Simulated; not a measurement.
InPt under changes of volume

One of the cells (18.774 Å³/atom); the others are scaled copies at fixed shape and fractional positions:

```
CELL_PARAMETERS angstrom
1.58244 0.91362 4.32863
-1.58244 0.91362 4.32863
0.00000 -1.82725 4.32863
ATOMIC_POSITIONS crystal
Pt 0.00000 0.00000 0.00000
In 0.50000 0.50000 0.50000
```

The cell comes from a database or a generator and needn't be the stable form of this composition.

- Program: an electronic-structure code
- Functional: HSE06
- Potentials or basis: built-in PAW
- Cutoff: 420 eV (not typed: the program's choice for these potentials)
- k mesh: 6 × 6 × 6
- Occupations: fermi-dirac, width 0.05 eV
- Spin: no spin polarisation

| volume (Å³/atom) | energy over the lowest point (meV/atom) | pressure (GPa) |
| --- | --- | --- |
| 17.648 | 6.61 | 4.5 |
| 18.023 | 0.00 | 1.1 |
| 18.399 | 0.79 | -1.8 |
| 18.774 | 8.08 | -4.4 |
| 19.150 | 21.01 | -6.7 |
| 19.525 | ? | ? |
| 19.901 | 61.09 | -10.4 |

Question: What does the run at 19.525 Å³/atom give?

Answer: Energy over the lowest point 38.89 meV/atom; pressure -8.6 GPa.

Worked out: A Birch-Murnaghan fit of order 3 (a polynomial in V^(-2/3)) to the other rows has its minimum at 18.17 Å³/atom with B0 = V·E''(V) = 145 GPa and B' = 5.5 at fixed shape and positions, which overstates the stiffness. It gives 38.87 meV/atom at 19.525 Å³/atom, against the run's 38.89, and -dE/dV = -8.6 GPa, against -8.6.

Energies are extrapolated to zero smearing.

Caveats: all runs use coarse meshes; the PAW data sets come from PBE, with cores solved anew for the run's functional, which leaves a small shift of forces and pressure; the thresholds are loose for stress.

Cost: 7 timed runs behind this (HSE06 single point; inputs of 2 atoms) took 15 to 19 s of wall time each (median 16 s), on one NVIDIA H100 GPU, with 2 threads of AMD EPYC 7R13 (Zen 3). The hosts were shared, and the program was a development build.
